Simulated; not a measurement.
# The cluster Al₆H₁₂O₁₅: single points with varied inputs, part 2 of 2

Gaussian basis; the settings change from run to run. The steps go on from the part before.

### Step 4. rPW86-PBE/STO-3G

This run has finite nuclei, rVV10 dispersion, the search for lower states set to light.

The input, in.yaml:

```yaml
crystal:
  periodic: [false, false, false]
  atoms:
    - {symbol: Al, position_ang: [-1.334889, -1.079131, 0.436273]}
    - {symbol: Al, position_ang: [1.090855, 1.356367, 0.288517]}
    - {symbol: Al, position_ang: [1.396267, -1.906307, -0.847709]}
    - {symbol: Al, position_ang: [-1.466629, 2.079904, 0.676066]}
    - {symbol: Al, position_ang: [-1.145560, 0.985369, -1.930518]}
    - {symbol: Al, position_ang: [1.094992, -1.266904, 2.300380]}
    - {symbol: O, position_ang: [-3.033420, -1.094123, 0.035663]}
    - {symbol: O, position_ang: [-0.425498, -2.028921, -0.904484]}
    - {symbol: O, position_ang: [-2.877370, 1.666421, 1.597282]}
    - {symbol: O, position_ang: [-1.960974, -0.475480, -2.472158]}
    - {symbol: O, position_ang: [0.153456, 1.543435, -2.902440]}
    - {symbol: O, position_ang: [-2.094546, 2.362005, -1.074041]}
    - {symbol: O, position_ang: [-0.681387, 0.570555, -0.159962]}
    - {symbol: O, position_ang: [1.790866, -0.155302, -0.793747]}
    - {symbol: O, position_ang: [2.335610, -2.806031, -1.960448]}
    - {symbol: O, position_ang: [1.682669, 0.439956, 1.825954]}
    - {symbol: O, position_ang: [1.807491, -2.299514, 0.907553]}
    - {symbol: O, position_ang: [-0.593734, -1.363458, 1.956824]}
    - {symbol: O, position_ang: [1.853695, -1.636321, 3.800756]}
    - {symbol: O, position_ang: [2.015775, 2.325595, -0.890656]}
    - {symbol: O, position_ang: [0.100868, 2.624996, 1.139610]}
    - {symbol: H, position_ang: [-3.551373, -0.442874, 0.548015]}
    - {symbol: H, position_ang: [-0.889470, -1.654221, -1.733198]}
    - {symbol: H, position_ang: [-2.818624, 1.636826, 2.566142]}
    - {symbol: H, position_ang: [-2.714175, -0.724202, -1.880591]}
    - {symbol: H, position_ang: [0.878638, 2.006633, -2.416549]}
    - {symbol: H, position_ang: [-2.543116, 3.128012, -1.465954]}
    - {symbol: H, position_ang: [2.269870, 0.293927, -1.518730]}
    - {symbol: H, position_ang: [2.001188, -3.532353, -2.506756]}
    - {symbol: H, position_ang: [1.582629, 1.063582, 2.573702]}
    - {symbol: H, position_ang: [2.685239, -2.699158, 1.050819]}
    - {symbol: H, position_ang: [1.417039, -2.198673, 4.458023]}
    - {symbol: H, position_ang: [1.973617, 3.279388, -0.703636]}
basis:
  gaussian: {orbitals: STO-3G, nuclear_model: gaussian}
hamiltonian: {xc: {name: rPW86-PBE}, dispersion: rvv10}
scf: {lower_state_search: light}
output: {forces: true}
```

Run with:

```console
$ dft run in.yaml --threads 2 --pin off --events-out ev --progress --plain --max-ram 32768MiB --backend cuda --devices 0, --max-vram 18GiB
```

Output (excerpt; [...] marks lines left out):

```text
Functional definition: rPW86-PBE+rVV10
  name "rPW86-PBE+rVV10"
  cite "Murray, Lee & Langreth, J. Chem. Theory Comput. 5, 2754 (2009) doi:10.1021/ct900365q"
  cite "Perdew, Burke & Ernzerhof, Phys. Rev. Lett. 77, 3865 (1996) doi:10.1103/PhysRevLett.77.3865"
  cite "Vydrov & Van Voorhis, J. Chem. Phys. 133, 244103 (2010) doi:10.1063/1.3521275"
  cite "Sabatini, Gorni & de Gironcoli, Phys. Rev. B 87, 041108(R) (2013) doi:10.1103/PhysRevB.87.041108"
  parent "pbe"
[...]
1905 factors; integrals over basis functions are off by at most 6.2e-5 eV
[...]
mean field -69675.86004623 eV, -2560.5406287049 hartree, gradient 1.3e-5 eV, S^2 0.000000; 0 other end points of the search recorded, 0 dependent functions left out
[...]
reference -69675.86018671 eV, -2560.5406338672 hartree; 105, 105 occupied and 36, 36 virtual orbitals, 1905 factors
Total energy: -69675.86018671 eV, -2560.5406338672 hartree
[...]
Atom 23 at    -2.818624     1.636826     2.566142 Å, force     0.970546     0.204221     2.922479 eV/Å
Atom 24 at    -2.714175    -0.724202    -1.880591 Å, force    -2.004597    -0.179827     2.433099 eV/Å
Atom 25 at     0.878638     2.006633    -2.416549 Å, force     1.916241     1.310097     2.517214 eV/Å
Atom 26 at    -2.543116     3.128012    -1.465954 Å, force    -1.046777     2.015222    -0.981716 eV/Å
Atom 27 at     2.269870     0.293927    -1.518730 Å, force     1.047213     0.757077    -1.728903 eV/Å
Atom 28 at     2.001188    -3.532353    -2.506756 Å, force    -1.846442    -1.971231    -1.210047 eV/Å
Atom 29 at     1.582629     1.063582     2.573702 Å, force    -0.356326     1.450785     1.873622 eV/Å
Atom 30 at     2.685239    -2.699158     1.050819 Å, force     2.200266    -0.892459     0.271359 eV/Å
Atom 31 at     1.417039    -2.198673     4.458023 Å, force    -2.032935    -1.812647     1.441247 eV/Å
Atom 32 at     1.973617     3.279388    -0.703636 Å, force    -0.446764     2.893518     0.961069 eV/Å
Dipole moment:     0.038709    -0.119277     0.280267 e Å
```

It took 11 s on 1 × H100 (card shared with other runs) with 2 threads of AMD EPYC 7R13, shared host; peak host memory 0.99 GiB.

Largest force 4.231 eV/Å, dipole 1.47 D.

### Step 5. wB97M-V/cc-pVTZ-DK

Options: multiplicity 3, density fitting with def2-universal-jkfit.

in.yaml, as its differences from that of step 4:

```diff
@@ -37,5 +37,5 @@
 basis:
-  gaussian: {orbitals: STO-3G, nuclear_model: gaussian}
-hamiltonian: {xc: {name: rPW86-PBE}, dispersion: rvv10}
-scf: {lower_state_search: light}
+  gaussian: {orbitals: cc-pVTZ-DK, fitting: {mean_field: def2-universal-jkfit}}
+magnetization: {spin_polarized: true, initial_magnetization: 2}
+hamiltonian: {xc: {name: wB97M-V}}
 output: {forces: true}
```

Same command.

Output:

```text
Functional definition: wB97M-V
  name "wB97M-V"
  cite "Mardirossian & Head-Gordon, J. Chem. Phys. 144, 214110 (2016) doi:10.1063/1.4952647"
  cite "Becke, J. Chem. Phys. 107, 8554 (1997) doi:10.1063/1.475007"
  cite "Vydrov & Van Voorhis, J. Chem. Phys. 133, 244103 (2010) doi:10.1063/1.3521275"
  # Of w^i u^j: cxij and so on, Table III.
  parameter omega = 0.3/bohr
  parameter cx = 0.15
  parameter cx01 = 1.007
  parameter cx10 = 0.259
  parameter css00 = 0.443
  parameter css04 = -1.437
  parameter css10 = -4.535
  parameter css20 = -3.390
  parameter css43 = 4.278
  parameter cos00 = 1.000
  parameter cos10 = 1.358
  parameter cos20 = 2.924
  parameter cos21 = -8.812
  parameter cos60 = -1.390
  parameter cos61 = 9.142
  parameter b = 6.0
  parameter c = 0.01
  gx(w, u) = 1 - cx + cx01*u + cx10*w
  gss(w, u) = css00 + css04*u^4 + css10*w + css20*w^2 + css43*w^4*u^3
  gos(w, u) = cos00 + cos10*w + (cos20 + cos21*u)*w^2 + (cos60 + cos61*u)*w^6
  exchange = spin_sum(e_x_unif_sr(omega)*gx(b97_w, b97_u_x)) + cx*exact_x_sr(omega) + exact_x_lr(omega)
  correlation = spin_sum(e_c_pw_mod_same_spin*gss(b97_w, b97_u_same))
      + integral(e_c_pw_mod_opposite_spin*gos(b97_w_opposite, b97_u_opposite)) + vv10(b, c)
2139 factors; integrals over basis functions are off by at most 8.6e-1 eV
2139 factors; integrals over basis functions are off by at most 7.6e-7 eV
mean field evaluation 1: about -70565.7800 eV, gradient 1.1e2 eV
mean field evaluation 2: about -70557.1104 eV, gradient 1.3e2 eV
mean field evaluation 4: about -70607.8606 eV, gradient 6.5e0 eV
mean field evaluation 8: about -70608.4853 eV, gradient 1.8e0 eV
mean field evaluation 16: about -70608.7431 eV, gradient 1.2e-1 eV
mean field evaluation 32: about -70608.7474 eV, gradient 2.8e-3 eV
mean field evaluation 64: about -70608.5882 eV, gradient 2.5e0 eV
mean field -70608.74742025 eV, -2594.8236073662 hartree, gradient 2.2e-6 eV, S^2 2.004851; 6 other end points of the search recorded, 0 dependent functions left out
the calculation of the forces begins
reference -70608.74752365 eV, -2594.8236111662 hartree; 106, 104 occupied and 716, 718 virtual orbitals, 2139 factors
Total energy: -70608.74752365 eV, -2594.8236111662 hartree
Relativity: scalar
Atom 0 at    -1.334889    -1.079131     0.436273 Å, force    -0.449119    -0.260326     0.197968 eV/Å
Atom 1 at     1.090855     1.356367     0.288517 Å, force     1.762275    -2.508879    -1.582077 eV/Å
Atom 2 at     1.396267    -1.906307    -0.847709 Å, force    -0.011690    -0.189484    -0.101139 eV/Å
Atom 3 at    -1.466629     2.079904     0.676066 Å, force    -4.815369     0.533481    -0.802033 eV/Å
Atom 4 at    -1.145560     0.985369    -1.930518 Å, force    -0.584513     0.276784    -0.499487 eV/Å
Atom 5 at     1.094992    -1.266904     2.300380 Å, force    -0.366444    -0.469291     0.185728 eV/Å
Atom 6 at    -3.033420    -1.094123     0.035663 Å, force     0.159425     0.380331     0.484019 eV/Å
Atom 7 at    -0.425498    -2.028921    -0.904484 Å, force    -0.035201     0.466312    -0.309235 eV/Å
Atom 8 at    -2.877370     1.666421     1.597282 Å, force     0.310529    -0.591168     0.492252 eV/Å
Atom 9 at    -1.960974    -0.475480    -2.472158 Å, force    -0.255577     0.100824     0.594267 eV/Å
Atom 10 at     0.153456     1.543435    -2.902440 Å, force     0.553621     0.184477     0.666565 eV/Å
Atom 11 at    -2.094546     2.362005    -1.074041 Å, force     0.219104    -0.470725    -0.633036 eV/Å
Atom 12 at    -0.681387     0.570555    -0.159962 Å, force     0.753102     0.765403     0.627514 eV/Å
Atom 13 at     1.790866    -0.155302    -0.793747 Å, force     0.243199     0.347965    -0.263010 eV/Å
Atom 14 at     2.335610    -2.806031    -1.960448 Å, force    -0.436776    -0.279859    -0.103334 eV/Å
Atom 15 at     1.682669     0.439956     1.825954 Å, force    -0.525797     0.931073     0.053078 eV/Å
Atom 16 at     1.807491    -2.299514     0.907553 Å, force     0.445746     0.023752     0.011251 eV/Å
Atom 17 at    -0.593734    -1.363458     1.956824 Å, force     0.492875     0.149814    -0.382006 eV/Å
Atom 18 at     1.853695    -1.636321     3.800756 Å, force    -0.408535    -0.246419     0.066004 eV/Å
Atom 19 at     2.015775     2.325595    -0.890656 Å, force    -0.710629     0.750790     1.076418 eV/Å
Atom 20 at     0.100868     2.624996     1.139610 Å, force     2.946228     1.443919     1.446437 eV/Å
Atom 21 at    -3.551373    -0.442874     0.548015 Å, force     0.320288    -0.427576    -0.333607 eV/Å
Atom 22 at    -0.889470    -1.654221    -1.733198 Å, force     0.350031    -0.365777     0.570263 eV/Å
Atom 23 at    -2.818624     1.636826     2.566142 Å, force    -0.080099     0.046495    -0.470473 eV/Å
Atom 24 at    -2.714175    -0.724202    -1.880591 Å, force     0.548597     0.250788    -0.518673 eV/Å
Atom 25 at     0.878638     2.006633    -2.416549 Å, force    -0.768587    -0.372998    -0.636739 eV/Å
Atom 26 at    -2.543116     3.128012    -1.465954 Å, force     0.260078    -0.279594     0.344099 eV/Å
Atom 27 at     2.269870     0.293927    -1.518730 Å, force    -0.323756    -0.468711     0.410913 eV/Å
Atom 28 at     2.001188    -3.532353    -2.506756 Å, force     0.228671     0.526802     0.393484 eV/Å
Atom 29 at     1.582629     1.063582     2.573702 Å, force     0.243915    -0.469419    -0.158669 eV/Å
Atom 30 at     2.685239    -2.699158     1.050819 Å, force    -0.577153     0.242196    -0.089100 eV/Å
Atom 31 at     1.417039    -2.198673     4.458023 Å, force     0.293437     0.390850    -0.451536 eV/Å
Atom 32 at     1.973617     3.279388    -0.703636 Å, force     0.218126    -0.411829    -0.286106 eV/Å
Dipole moment:     0.698240    -0.249000     0.371320 e Å
```

Run time: 73 s. Hardware: 1 × H100 (card shared with other runs) with 2 threads of AMD EPYC 7R13, shared host; peak host memory 2.2 GiB.

Largest force 4.911 eV/Å, dipole 3.98 D, ⟨S²⟩ 2.005.

### Step 6. The runs in one table

| level | charge | multiplicity | geometry | functions | energy (eV) | time |
| --- | --- | --- | --- | --- | --- | --- |
| PBE0/aug-cc-pVDZ | 1 | 2 | relaxed | 615 | -70462.076 | 35 s |
| HSE06/6-31G* | 0 | 1 | relaxed, point charge | 363 | -70460.055 | 12 s |
| rPW86-PBE/STO-3G | 0 | 1 | relaxed | 141 | -69675.860 | 11 s |
| wB97M-V/cc-pVTZ-DK | 0 | 3 | relaxed | 822 | -70608.748 | 73 s |

### Step 7. Outcome

This closing draws on all 2 parts.

| quantity | value |
| --- | --- |
| runs | 4 |
| quickest | rPW86-PBE/STO-3G, 11 s |
| slowest | wB97M-V/cc-pVTZ-DK, 73 s |

What this shows: The runs differ in state or geometry as well as level, so their energies can't be set against each other. wB97M-V/cc-pVTZ-DK took 7 times as long as rPW86-PBE/STO-3G. The jobs differ in tasks and options as well as level. At the PBE-D4/def2-SVP geometry and in the same state, runs without warnings or point charges leave forces up to 4.23 eV/Å (rPW86-PBE/STO-3G).
